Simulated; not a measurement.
## Ag4Au3: the effect of functional

The system is Ag4Au3, a slab with vacuum.

```xyz
7
Lattice="2.9352 0.0000 0.0000 -1.4676 2.5419 0.0000 0.0000 0.0000 29.0907" Properties=species:S:1:pos:R:3 pbc="T T T"
Ag    0.0000    0.0000    7.5000
Au    1.4676    0.8473    9.8485
Ag    0.0000    0.0000   12.1969
Au    1.4676    0.8473   14.5454
Ag    0.0000    0.0000   16.8938
Au    1.4676    0.8473   19.2423
Ag    0.0000    0.0000   21.5907
```

The cell isn't the ideal one: the (0 0 1) slab of AgAu, cut from the database cell, not relaxed.

Alike in all runs:

```yaml
Program: an electronic-structure code
Task: band structure
Potentials_or_basis: built-in PAW
k_mesh: 10 × 10 × 1
Occupations: fermi-dirac, width 0.05 eV
Spin: no spin polarisation
```

```csv
functional,cutoff,largest force (eV/Å),work function (eV)
LDA,420 eV (not typed: the program's choice for these potentials),0.42,4.85
PBEsol,420 eV (not typed: the program's choice for these potentials),0.20,4.57
RPBE,420 eV (not typed: the program's choice for these potentials),0.35,4.24
revPBE,420 eV (not typed: the program's choice for these potentials),0.30,4.26
BLYP,420 eV (not typed: the program's choice for these potentials),0.56,4.20
r2SCAN,500 eV (not typed: the program's choice for these potentials),?,?
```

**Question.** What does the run with functional r2SCAN give?

**Answer.** Largest force 0.06 eV/Å; work function 4.39 eV.

Caveats: the PAW data sets come from PBE, with cores solved anew for the run's functional, which leaves a small shift of forces and pressure.

Runs at the PBE level aren't shown here.

Wall-clock times with 7 atoms in the input: PBEsol band structure, 18 s; RPBE band structure, 19 s; BLYP band structure, 19 s; r2SCAN band structure, 29 s; LDA band structure, 31 s; revPBE band structure, 32 s. They ran on 4 threads of Arm Neoverse V1. Launch command: `dft run input.yaml --threads 4 --pin off --max-ram 11264MiB --backend cpu --events-out ev --progress --plain --runs-dir out`. Each time covers all that its run computed. The hosts were shared, so the times are rough. The program was a development build.
